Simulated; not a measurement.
# Al2O3: the cost of one run

Program: an electronic-structure code. Level of theory: DFT PBE, scalar-relativistic, plane waves, PAW. These are calculated values, not measurements.

8 further runs of the same task are left out: 8 set aside as unsound or not needed.

## 1. The system as given

The structure is orthorhombic, space group Cmc2_1 (No. 36). Conventional cell: a = 9.747 Å, b = 5.578 Å, c = 4.989 Å, α = 90.00°, β = 90.00°, γ = 90.00°. Al (site symmetry 1) is surrounded by 4 O at 1.69 to 1.82 Å. O (site symmetry m) is surrounded by 2 Al at 1.69 Å. O (site symmetry 1) is surrounded by 3 Al at 1.80 to 1.82 Å.

Coordinates:

```cif
data_structure
_symmetry_space_group_name_H-M 'P 1'
_symmetry_Int_Tables_number 1
_cell_length_a 5.6150
_cell_length_b 5.6150
_cell_length_c 4.9892
_cell_angle_alpha 90.000
_cell_angle_beta 90.000
_cell_angle_gamma 59.560
_cell_volume 135.62
loop_
_atom_site_label
_atom_site_type_symbol
_atom_site_fract_x
_atom_site_fract_y
_atom_site_fract_z
_atom_site_occupancy
Al1 Al 0.99122 0.67205 0.93189 1
Al2 Al 0.32795 0.00878 0.93189 1
Al3 Al 0.67205 0.99122 0.43189 1
Al4 Al 0.00878 0.32795 0.43189 1
O1 O 0.78334 0.21666 0.48621 1
O2 O 0.89695 0.65834 0.58888 1
O3 O 0.34166 0.10305 0.58888 1
O4 O 0.65834 0.89695 0.08888 1
O5 O 0.10305 0.34166 0.08888 1
O6 O 0.21666 0.78334 0.98621 1
```

It goes back to an entry of the Materials Project, which need not be the stable form.

It is the result of an earlier relaxation at this level (volume 13.56 Å³/atom; gap on the mesh: 4.17 eV).

## 2. Plan of the line

The energy is mapped over two homogeneous strains (x along [1 0 0], y along [0 1 0], z along [0 0 1] of the conventional cell).

- engineering shear strain xy: 9 values from −30.0 to 30.0 %
- equal normal strain along x and y: 9 values from −15.00 to 15.00 %

Nothing else is relaxed (fractional coordinates fixed). Energies count from the relaxed crystal. Points are written as (first, second).

## 3. The run at (−15.0 %, −15.00 %)

File input.yaml:

```yaml
crystal:
  lattice:
    - [4.3516293737, -2.7359934747, 0.0]
    - [3.933309112, 2.0049694906, 0.0]
    - [0.0, 0.0, 4.9892140785]
  atoms:
    - { symbol: Al, position: [0.9912209832, 0.6720486692, 0.9318866419] }
    - { symbol: Al, position: [0.3279513308, 0.0087790168, 0.9318866419] }
    - { symbol: Al, position: [0.6720486692, 0.9912209832, 0.4318866419] }
    - { symbol: Al, position: [0.0087790168, 0.3279513308, 0.4318866419] }
    - { symbol: O, position: [0.7833406966, 0.2166593034, 0.4862095676] }
    - { symbol: O, position: [0.896951133, 0.6583411884, 0.5888785743] }
    - { symbol: O, position: [0.3416588116, 0.103048867, 0.5888785743] }
    - { symbol: O, position: [0.6583411884, 0.896951133, 0.0888785743] }
    - { symbol: O, position: [0.103048867, 0.3416588116, 0.0888785743] }
    - { symbol: O, position: [0.2166593034, 0.7833406966, 0.9862095676] }
basis:
  ecutwfc: 520.0
kpoints:
  mp_grid: { grid: [6, 6, 6] }
hamiltonian:
  xc: pbe
  pseudopotentials: { kind: paw, paw: { folder: soft_1 } }
scf:
  occupations: { method: gaussian, width: 0.05 }
output:
  forces: true
  stress: true
  eigenvalues: true
  write_density: true
  write_potential: true
  elf: true
  volumetric_format: npy
```

Launch:

```sh
$ dft run input.yaml --threads 4 --pin off --max-ram 8192MiB --backend cpu --events-out ev --progress --plain --runs-dir out
```

Q: Estimate wall time and peak memory on 4 threads of Intel Xeon Gold 6455B (Sapphire Rapids), shared host.

About 7.3 s, with a peak of 0.64 GiB.
